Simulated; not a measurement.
# ZnSe (F-43m): relaxation of cell and ions

What cell does ZnSe (F-43m) relax to? A script is to give a relaxation of cell and ions; the system is ZnSe (F-43m).

Computed with an electronic-structure code through its Python package. Level of theory: DFT PBE, plane waves, PAW.

**1. Starting point**

The structure is cubic, space group F-43m (No. 216). Conventional cell: a = 5.668 Å, b = 5.668 Å, c = 5.668 Å, α = 90.00°, β = 90.00°, γ = 90.00°. Zn (site symmetry -43m) has 4 Se at 2.45 Å as nearest neighbours. Se (site symmetry -43m) has 4 Zn at 2.45 Å as nearest neighbours.

The script holds or builds the structure itself.

**2. Script**

File vcrelax_znse.py:

```python
from pathlib import Path

import dft as az
from ase import Atoms
from ase.data import atomic_numbers
from ase.io.cube import read_cube_data
from ase.units import Bohr
import numpy as np
import spglib

SETTINGS = {
    "xc": "PBE",
    "occupations": "fixed",
    "force_tol": 0.001,
}

def edges_and_angles(cell):
    cell = np.asarray(cell)
    a, b, c = np.linalg.norm(cell, axis=1)
    cosines = cell[1] @ cell[2] / (b * c), cell[0] @ cell[2] / (a * c), cell[0] @ cell[1] / (a * b)
    return (a, b, c, *np.degrees(np.arccos(cosines)))


def main() -> None:
    atoms = Atoms(
        ["Zn", "Se"],
        scaled_positions=[
            (0.0, 0.0, 0.0),
            (0.25, 0.25, 0.25),
        ],
        cell=[
            (0.0, 2.8338, 2.8338),
            (2.8338, 0.0, 2.8338),
            (2.8338, 2.8338, 0.0),
        ],
        pbc=True,
    )
    cell = az.Crystal.from_ase(atoms)

    calc = (
        cell.calculation()
        .functional(SETTINGS["xc"])
        .basis(10 * az.Ha, xc_grid=3)
        .kpoints(8, shift=0.5)
        .occupations(SETTINGS["occupations"])
        .relax(force_tolerance=SETTINGS["force_tol"], fix_cell=["angles"])
        .density()
        .output_files(volumetric_format="cube")
        .density_of_states(energy_step=0.05)
    )
    steps = []


    def follow(event):
        if event["event"] != "relax_step":
            return
        row = event["data"]
        steps.append(row)
        print(f"step {row['step']:3d}  E = {row['lagrangian_ev']:.5f} eV  largest force component = {row['allowed_force_max_ev_ang']:.4f} eV/A  P = {row['pressure_gpa']:.3f} GPa")


    result = calc.session().plan(threads=1).execute(on_event=follow)
    report = result.report

    first, last = steps[0], steps[-1]
    symbols = [site.symbol for site in result.lattice.sites]
    print(f"energy gained {first['lagrangian_ev'] - last['lagrangian_ev']:.4f} eV in {len(steps) - 1} steps")
    for label, vectors in (("before", first["cell_ang"]), ("after", result.lattice.cell_ang)):
        print(label, "a b c (A) {:.4f} {:.4f} {:.4f}  angles {:.2f} {:.2f} {:.2f}".format(*edges_and_angles(vectors)), f" V = {abs(np.linalg.det(vectors)):.3f} A^3")
    print("final stress xx yy zz (GPa, compression positive):", np.round(np.diag(report["stress_gpa"]), 3) + 0.0)

    change = np.array(last["positions_ang"]) @ np.linalg.inv(last["cell_ang"]) - np.array(first["positions_ang"]) @ np.linalg.inv(first["cell_ang"])
    moved = np.linalg.norm(change @ np.array(last["cell_ang"]), axis=1)
    print("displacement within the cell, strain taken out (A):", " ".join(f"{s}:{d:.3f}" for s, d in zip(symbols, moved)))

    fractions = [site.position_frac for site in result.lattice.sites]
    numbers = [atomic_numbers[s] for s in symbols]
    for tolerance in (1e-3, 1e-2, 1e-1):
        print(f"space group at {tolerance} A:", spglib.get_spacegroup((result.lattice.cell_ang, fractions, numbers), symprec=tolerance))

    print("relaxed fractional positions")
    for site in result.lattice.sites:
        print(f"  {site.symbol:2s}", " ".join(f"{v % 1:8.5f}" for v in np.round(site.position_frac, 5)))

    energy = report["free_energy_ev"]
    print("ZnSe: {:.6f} eV = {:.6f} Ry = {:.6f} Ha".format(energy, energy / 13.605693, energy / 27.211386))
    print("Fermi level {:.4f} eV, {} k-points, {} symmetry operations".format(report["fermi_energy_ev"], report["n_kpoints"], report["n_symmetry_ops"]))

    folder = Path(result.write_results("cubes"))
    print("\n".join((folder / "rho.cube").read_text().splitlines()[: 6 + 2]))
    values, cube_atoms = read_cube_data(str(folder / "rho.cube"))
    print("electrons from the file:", round(values.mean() * cube_atoms.get_volume() / Bohr ** 3, 3))

    dos = result.density_of_states()
    energy = np.asarray(dos.energies_ev) - dos.fermi_ev
    states, count = np.asarray(dos.spin_summed_g_bin_mean_per_ev), np.asarray(dos.spin_summed_integrated)
    g_fermi = float(np.interp(0.0, energy, states))
    print(f"g(E_F) = {g_fermi:.3f} states/eV per cell")
    for low, high in ((-10, -6), (-6, -3), (-3, 0), (0, 3)):
        print(f"states between {low} and {high} eV: {np.interp(high, energy, count) - np.interp(low, energy, count):.3f}")


if __name__ == "__main__":
    main()
```

**3. What the engine is handed**

The package turns the script's settings into the engine's input:

```yaml
crystal:
  lattice:
    - [0.0, 2.8338, 2.8338]
    - [2.8338, 0.0, 2.8338]
    - [2.8338, 2.8338, 0.0]
  atoms:
    - { symbol: Zn, position: [0.0, 0.0, 0.0] }
    - { symbol: Se, position: [0.25, 0.25, 0.25] }
basis:
  ecutwfc: 272.11386245988
  xc_grid: 3
kpoints:
  mp_grid:
    grid: [8, 8, 8]
    shift: [0.5, 0.5, 0.5]
hamiltonian:
  xc: pbe
scf:
  occupations:
    method: fixed
relax:
  f_tol: 0.001
  cell:
    fix: [angles]
output:
  write_density: true
  volumetric_format: cube
  dos:
    de: 0.05
```

**4. Launch**

Command:

```bash
$ python vcrelax_znse.py
```

Output:

```text
DeckWarning: basis.ecutwfc = 272.11386245988 eV is below the records' recommended 420 eV, and the density's cutoff is lower with it unless basis.ecutrho_ratio is high enough to keep the records' density cutoff: compare with a run at a higher cutoff
DeckWarning: crystal.symmetry: narrowed to the stabiliser of the fixed cell quantities (relax.cell.fix) — unitary ops 24 → 6. The narrowing is safe, since a smaller group never makes results wrong: the run goes on under it, on as many k-points as the starting group would need, or more. Excluded: 18 operations that [...]
step   1  E = -8788.97133 eV  largest force component = 0.0002 eV/A  P = 2.025 GPa
step   2  E = -8788.85828 eV  largest force component = 0.0002 eV/A  P = -2.345 GPa
step   3  E = -8788.92306 eV  largest force component = 0.0002 eV/A  P = 0.019 GPa
step   4  E = -8788.97786 eV  largest force component = 0.0001 eV/A  P = 1.284 GPa
step   5  E = -8788.94616 eV  largest force component = 0.0001 eV/A  P = 0.430 GPa
step   6  E = -8788.92912 eV  largest force component = 0.0001 eV/A  P = -0.003 GPa
step   7  E = -8788.97712 eV  largest force component = 0.0002 eV/A  P = 0.622 GPa
step   8  E = -8788.95315 eV  largest force component = 0.0001 eV/A  P = 0.043 GPa
step   9  E = -8788.97844 eV  largest force component = 0.0004 eV/A  P = 0.306 GPa
step  10  E = -8788.96566 eV  largest force component = 0.0003 eV/A  P = 0.005 GPa
step  11  E = -8788.97665 eV  largest force component = 0.0002 eV/A  P = 0.163 GPa
step  12  E = -8788.96970 eV  largest force component = 0.0001 eV/A  P = 0.001 GPa
step  13  E = -8788.97835 eV  largest force component = 0.0001 eV/A  P = 0.074 GPa
step  14  E = -8788.97518 eV  largest force component = 0.0000 eV/A  P = 0.000 GPa
step  15  E = -8788.97841 eV  largest force component = 0.0001 eV/A  P = 0.040 GPa
energy gained 0.0071 eV in 14 steps
before a b c (A) 4.0076 4.0076 4.0076  angles 60.00 60.00 60.00  V = 45.513 A^3
after a b c (A) 4.0508 4.0508 4.0508  angles 60.00 60.00 60.00  V = 47.001 A^3
final stress xx yy zz (GPa, compression positive): [0.04 0.04 0.04]
displacement within the cell, strain taken out (A): Zn:0.000 Se:0.000
space group at 0.001 A: F-43m (216)
space group at 0.01 A: F-43m (216)
space group at 0.1 A: F-43m (216)
relaxed fractional positions
  Zn  0.00000  0.00000  0.00000
  Se  0.25000  0.25000  0.25000
ZnSe: -8788.978409 eV = -645.978004 Ry = -322.989002 Ha
Fermi level 6.2581 eV, 60 k-points, 6 symmetry operations
dft rho
values in e/bohr^3 (x slowest, z fastest)
    2    0.000000    0.000000    0.000000
   24    0.000000    0.225534    0.225534
   24    0.225534   -0.000000    0.225534
   24    0.225534    0.225534   -0.000000
   30   30.000000    0.000052    0.000052    0.000052
   34   34.000000    2.706359    2.706359    2.706359
electrons from the file: 28.0
g(E_F) = 0.018 states/eV per cell
states between -10 and -6 eV: 10.000
states between -6 and -3 eV: 1.769
states between -3 and 0 eV: 4.231
states between 0 and 3 eV: 0.129
```

(Warnings from the package without file and line, shortened.)

It took 35 s on 1 thread of Arm Neoverse V2, shared host; peak memory 0.46 GiB.

**5. Size and end state of the run**

From the engine's report, whether the script printed it or not:

```tsv
item	value
SCF cycles in all	94
k-points solved	60
plane waves	531
bands	18
valence electrons	28
free energy (eV)	-8788.97841
Fermi level (eV)	6.258
lowest empty less highest filled level on the mesh, by band count (eV)	1.647
pressure (GPa; positive when compressed)	0.04
```

**6. The relaxation, step by step**

Step by step:

```csv
step,energy from step 1 (eV/cell),largest force component (eV/Å),pressure (GPa),volume (Å³)
1,0.0000,0.0002,2.03,45.51
2,0.1130,0.0002,-2.35,46.63
3,0.0483,0.0002,0.02,46.02
4,-0.0065,0.0001,1.28,46.02
5,0.0252,0.0001,0.43,46.36
6,0.0422,0.0001,0.00,46.52
7,-0.0058,0.0002,0.62,46.52
8,0.0182,0.0001,0.04,46.77
9,-0.0071,0.0004,0.31,46.77
10,0.0057,0.0003,0.00,46.90
11,-0.0053,0.0002,0.16,46.90
12,0.0016,0.0001,0.00,46.97
13,-0.0070,0.0001,0.07,46.97
14,-0.0039,0.0000,0.00,47.00
15,-0.0071,0.0001,0.04,47.00
```

Step 1 is the start. Steps 4, 7, 9, 11, 13, 15 each repeat the geometry before them on a plane-wave basis chosen anew, so the energy can jump there without any move. Step 2 was tried and not accepted. The walk judges its steps with a correction for the finite basis (Pulay term) that this column leaves out, so accepted steps can climb here and lower ones be refused. The cutoff lies under the recommended one, as the log warns, so the cell and pressures carry a basis error.

Lengths and angles in the start's conventional setting:

|  | before | after | change |
| --- | --- | --- | --- |
| a (Å) | 5.668 | 5.729 | +1.1 % |
| b (Å) | 5.668 | 5.729 | +1.1 % |
| c (Å) | 5.668 | 5.729 | +1.1 % |
| volume (Å³/atom) | 22.76 | 23.50 | +3.3 % |
| shortest distance (Å) | 2.454 | 2.480 | +1.1 % |
| space group (0.01 Å) | F-43m | F-43m | same |

**7. Density of states**

From dos.tsv among the run's results, states per cell in windows of 2 eV from the Fermi level (on a coarse mesh the curve is spiky, and it ends where the bands solved end):

```tsv
from	to	states
-10	-8	0.00
-8	-6	10.00
-6	-4	1.31
-4	-2	1.65
-2	0	3.04
0	2	0.00
2	4	1.27
4	6	2.35
6	8	2.73
```

**8. Results**

```
                                 quantity                     value
                      g(E_F) (as printed)  0.018 states/eV per cell
states between -10 and -6 eV (as printed)                    10.000
 states between -6 and -3 eV (as printed)                     1.769
  states between -3 and 0 eV (as printed)                     4.231
   states between 0 and 3 eV (as printed)                     0.129
```

**Reading.** The run has a cutoff under the recommended one, so its numbers aren't properties of the system. Caveats:
- The cutoff lies under the one recommended for these potentials.
- Under the recommended cutoff a pressure can be off by several GPa, even in sign.
- The Fermi level of a run with fixed occupations marks the highest occupied state on its mesh, not mid-gap.
- An absolute Fermi energy rests on an arbitrary zero of the periodic potential and has no direct meaning.
- Energies along a relaxation are free energies. Rows at an unchanged volume are solved on a plane-wave basis chosen afresh for that cell, so the energy jumps there and such rows are no steps of the walk.
- Edges and angles that the script prints are those of the cell as typed, here a primitive one.
- The crystal has a gap of about 1.65 eV on the mesh; bins of finite width blur the band edges.
- Grid values close to the nuclei reflect the PAW or pseudopotential construction, not the all-electron fields.
- The computed bands are complete only to about 6.0 eV above the Fermi level; beyond that the density of states is undercounted.
